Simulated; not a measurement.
# SrCl7: what a guessed cell relaxes into, part 3 of 3

The task: take a trial cell of SrCl7 to zero force and stress.

DFT PBE, scalar-relativistic, plane waves, PAW. Earlier steps stand in the parts before.

## 4. Changing settings: mp_grid.shift [0.5, 0.5, 0.5], occupations.width 0.2

input.yaml reads:

```yaml
crystal:
  lattice:
    - [0.0, 4.5247807188, 4.5247807188]
    - [4.5247807188, 0.0, 4.5247807188]
    - [4.5247807188, 4.5247807188, 0.0]
  atoms:
    - { symbol: Sr, position: [0.0, 0.0, 0.0] }
    - { symbol: Cl, position: [0.5, 0.0, 0.0] }
    - { symbol: Cl, position: [0.0, 0.5, 0.5] }
    - { symbol: Cl, position: [0.0, 0.5, 0.0] }
    - { symbol: Cl, position: [0.5, 0.0, 0.5] }
    - { symbol: Cl, position: [0.0, 0.0, 0.5] }
    - { symbol: Cl, position: [0.5, 0.5, 0.0] }
    - { symbol: Cl, position: [0.5, 0.5, 0.5] }
basis:
  ecutwfc: 420
kpoints:
  mp_grid: { grid: [8, 8, 8], shift: [0.5, 0.5, 0.5] }
hamiltonian:
  xc: pbe
scf:
  occupations: { method: gaussian, width: 0.2 }
output:
  forces: true
  eigenvalues: true
  stress: true
```

Run with:

```sh
> dft run input.yaml --threads 1 --pin off --max-ram 2048MiB --backend cpu --events-out ev --progress --plain --runs-dir out
```

Log (excerpt; [...] marks lines left out):

```text
Warning: crystal.symmetry: narrowed to the stabiliser of the k-point mesh — unitary ops 48 → 12; excluded 36 operations that carry a point of the 8×8×8 mesh (shift [0.5, 0.5, 0.5]) off the mesh (the run samples exactly the mesh kpoints.mp_grid names, as under crystal.symmetry.detect: [...]
Warning: RAYON_NUM_THREADS=1 ignored (pool sized by the plan → 1); use --threads N
[...]
Pseudopotentials: kind: paw
Pseudopotential: Sr, paw, valence charge 10, recommended cutoff 420 eV (normal), Sr.paw
Pseudopotential: Cl, paw, valence charge 7, recommended cutoff 420 eV (normal), Cl.paw
[...]
  atom   2  Cl     0.00000000     0.00000000    -0.00000000
  atom   3  Cl     0.00000000     0.00000000     0.00000000
  atom   4  Cl     0.00000000    -0.00000000    -0.00000000
  atom   5  Cl     0.00000000    -0.00000000     0.00000000
  atom   6  Cl    -0.00000000     0.00000000     0.00000000
  atom   7  Cl     0.00000000    -0.00000000    -0.00000000
  atom   8  Cl     0.00000000    -0.00000000     0.00000000
[...]
--- Stress (GPa, compression-positive) ---
        0.110154      -0.002967      -0.002967
       -0.002967       0.110154      -0.002967
       -0.002967      -0.002967       0.110154
  P = ⅓ Tr σ = 0.1102 GPa (1.102 kbar)
--- Band table (eV; the first three rows and the last of 60) ---
[...]
```

It took 21 s on 1 thread of Arm Neoverse V2, shared host; peak memory 0.56 GiB.

```csv
run,ending,energy change,pressure (GPa),gap (eV),force (eV/Å),cycles,time
step 3,converged,0,0.0,0.00,0.00,-,74 s
variant,converged,-1.4 meV/atom (σ→0),0.1,0.00,0.00,7,21 s
```

Changing the k-point mesh and smearing moves the energy by -1.4 meV/atom (σ→0 values). More than one kind of setting changed, and this run alone doesn't tell their shares apart.

## 5. Relaxation repeated from the relaxed cell

input.yaml reads:

```yaml
crystal:
  lattice:
    - [0.0, 4.5247807188, 4.5247807188]
    - [4.5247807188, 0.0, 4.5247807188]
    - [4.5247807188, 4.5247807188, 0.0]
  atoms:
    - { symbol: Sr, position: [0.0, 0.0, 0.0] }
    - { symbol: Cl, position: [0.5, 0.0, 0.0] }
    - { symbol: Cl, position: [0.0, 0.5, 0.5] }
    - { symbol: Cl, position: [0.0, 0.5, 0.0] }
    - { symbol: Cl, position: [0.5, 0.0, 0.5] }
    - { symbol: Cl, position: [0.0, 0.0, 0.5] }
    - { symbol: Cl, position: [0.5, 0.5, 0.0] }
    - { symbol: Cl, position: [0.5, 0.5, 0.5] }
basis:
  ecutwfc: 420
kpoints:
  mp_grid: { grid: [8, 8, 8] }
hamiltonian:
  xc: pbe
scf:
  occupations: { method: gaussian, width: 0.1 }
output:
  forces: true
  stress: true
  eigenvalues: true
  write_density: true
  write_potential: true
  elf: true
  volumetric_format: npy
relax:
  adjacent_minimum: "off"
  f_tol: 0.01
  max_steps: 80
  cell: { stress_tol: 0.05 }
```

Run with:

```sh
> dft run input.yaml --threads 1 --pin off --max-ram 2048MiB --backend cpu --events-out ev --progress --plain --runs-dir out
```

Log (excerpt; [...] marks lines left out):

```text
Warning: RAYON_NUM_THREADS=1 ignored (pool sized by the plan → 1); use --threads N
[...]
Pseudopotentials: kind: paw
Pseudopotential: Sr, paw, valence charge 10, recommended cutoff 420 eV (normal), Sr.paw
Pseudopotential: Cl, paw, valence charge 7, recommended cutoff 420 eV (normal), Cl.paw
Functional definition: PBE
[...]
Crystal: 8 atoms, lattice volume = 185.277 Å³
[...]
  atoms:
    - { symbol: Sr, position: [0.0, 0.0, 0.0] }
    - { symbol: Cl, position: [0.49999999999999994, 0.0, 0.0] }
    - { symbol: Cl, position: [0.0, 0.49999999999999994, 0.4999999999999999] }
    - { symbol: Cl, position: [0.0, 0.49999999999999994, 0.0] }
    - { symbol: Cl, position: [0.49999999999999994, 0.0, 0.4999999999999999] }
    - { symbol: Cl, position: [0.0, 0.0, 0.49999999999999994] }
    - { symbol: Cl, position: [0.49999999999999994, 0.49999999999999994, 0.0] }
    - { symbol: Cl, position: [0.49999999999999994, 0.49999999999999994, 0.49999999999999994] }
```

Wall time 28 s (1 thread of Arm Neoverse V2, shared host); peak memory 0.49 GiB.

The steps of the relaxation:

| step | E - E(step 1) (eV/cell) | largest force component (eV/Å) | pressure (GPa) | volume (Å³) |
| --- | --- | --- | --- | --- |
| 1 | 0.0000 | 0.0000 | -0.02 | 185.28 |
| 2 | 0.0000 | 0.0000 | -0.02 | 185.28 |

Step 1 is the start. Step 2 repeats the geometry before it on a plane-wave basis chosen anew for that cell, so its energy need not be comparable with the rows above.

Lengths and angles in the start's conventional setting:

|  | before | after | change |
| --- | --- | --- | --- |
| a (Å) | 9.050 | 9.050 | 0.0 % |
| b (Å) | 9.050 | 9.050 | 0.0 % |
| c (Å) | 9.050 | 9.050 | 0.0 % |
| volume (Å³/atom) | 23.16 | 23.16 | 0.0 % |
| shortest distance (Å) | 3.200 | 3.200 | 0.0 % |
| space group (0.01 Å) | Fm-3m | Fm-3m | same |

Forces and stress were held to the start's 48 operations: a distortion of lower symmetry was not tested.

The maps below are laid out on this run's own conventional cell (a, b, c = 9.050, 9.050, 9.050 Å).

Density in a lattice plane of the grid's cell (edges 9.05 and 9.05 Å, at 0.000 of the third edge), which holds Sr and Cl.

Ten even steps from ' ' (-0.24 e/Å³) to '@' (2.60 e/Å³):
```
@@@@==....      ....--******--....      ....==@@
==--..................::--::..................--
..........::--::..................::--::........
    ....--******--....      ....--******--....  
    ..::++++..++++::..      ..::++++..++++::..  
    ....--******--....      ....--******--....  
..........::--::..................::--::........
--::..................--==--..................::
****--....      ....==@@@@@@==....      ....--**
  ++==....      ....**@@==@@**....      ....==++
****--....      ....==@@@@@@==....      ....--**
--::..................--==--..................::
..........::--::..................::--::........
    ....--******--....      ....--******--....  
    ..::++++..++++::..      ..::++++..++++::..  
    ....--******--....      ....--******--....  
..........::--::..................::--::........
==--..................::--::..................--
@@@@==....      ....--******--....      ....==@@
==@@**....      ....==++  ++==....      ....**@@
```
Columns run along the first of these edges and rows up along the second, over one cell in 24 and 20 even steps from the bottom left corner. Atoms in the plane (fractional): Sr at (0.00, 0.00), Sr at (0.50, 0.50), Cl at (0.25, 0.25), Cl at (0.75, 0.75), Cl at (0.25, 0.75), Cl at (0.75, 0.25), Cl at (0.00, 0.50), Cl at (0.50, 0.00).

ELF in the same plane.

Ten even steps from ' ' (0.00) to '@' (0.88):
```
##@@@@--        ..**@@@@%%@@@@**..        --@@@@
@@%%--  ::++++--....**@@@@@@**....--++++::  ==%%
..    --%%@@@@@@**....--==--....**@@@@@@%%--    
    ::%%@@@@%%@@@@**..      ..**@@@@%%@@@@%%::  
    ::%%@@##--##@@%%::      ::%%@@##--##@@%%::  
    ..**@@@@%%@@@@%%::      ::%%@@@@%%@@@@**..  
==--....**@@@@@@%%--    ..    --%%@@@@@@**....--
@@@@**....--++++::  --%%@@%%==  ::++++--....**@@
%%@@@@**..        --@@@@##@@@@--        ..**@@@@
::##@@%%::        **@@++  ++@@**        ::%%@@##
%%@@@@**..        --@@@@##@@@@--        ..**@@@@
@@@@**....--++++::  ==%%@@%%--  ::++++--....**@@
==--....**@@@@@@%%--    ..    --%%@@@@@@**....--
    ..**@@@@%%@@@@%%::      ::%%@@@@%%@@@@**..  
    ::%%@@##--##@@%%::      ::%%@@##--##@@%%::  
    ::%%@@@@%%@@@@**..      ..**@@@@%%@@@@%%::  
..    --%%@@@@@@**....--==--....**@@@@@@%%--    
@@%%==  ::++++--....**@@@@@@**....--++++::  --%%
##@@@@--        ..**@@@@%%@@@@**..        --@@@@
  ++@@**        ::%%@@##::##@@%%::        **@@++
```
Columns run along the first of these edges and rows up along the second, over one cell in 24 and 20 even steps from the bottom left corner. Atoms in the plane (fractional): Sr at (0.00, 0.00), Sr at (0.50, 0.50), Cl at (0.25, 0.25), Cl at (0.75, 0.75), Cl at (0.25, 0.75), Cl at (0.75, 0.25), Cl at (0.00, 0.50), Cl at (0.50, 0.00).

Both are smooth fields of the valence electrons: close to the nuclei they are not physical.

Outside the cores ELF peaks at 0.89 in the shell around Cl, 0.8 Å from Cl.

## 6. Results

What follows sums up all 3 parts. Changes of volume or cell count from the first structure of part 1.

```
                                                              quantity                                                                      value
                                symmetry at the end (tolerance 0.05 Å)                                                space group Fm-3m (No. 225)
                                                     conventional cell  a = 9.050 Å, b = 9.050 Å, c = 9.050 Å, α = 90.00°, β = 90.00°, γ = 90.00°
                                                                volume                                                              23.16 Å³/atom
energy over the elements (uncorrected; H, N, O, F and Cl as molecules)                                                              -0.36 eV/atom
                                                       gap on the mesh                                                               none (metal)
```

The space group Fm-3m (No. 225) is kept, and the volume per atom shrinks by 16.9 % from the first guess. It lies below the elements, which doesn't yet make it stable: competing phases were not computed in this session. No finished test with a distortion of lower symmetry is shown, so the end may be a saddle point. The final runs have no spin polarisation, so no magnetic state was tried and one may lie lower.
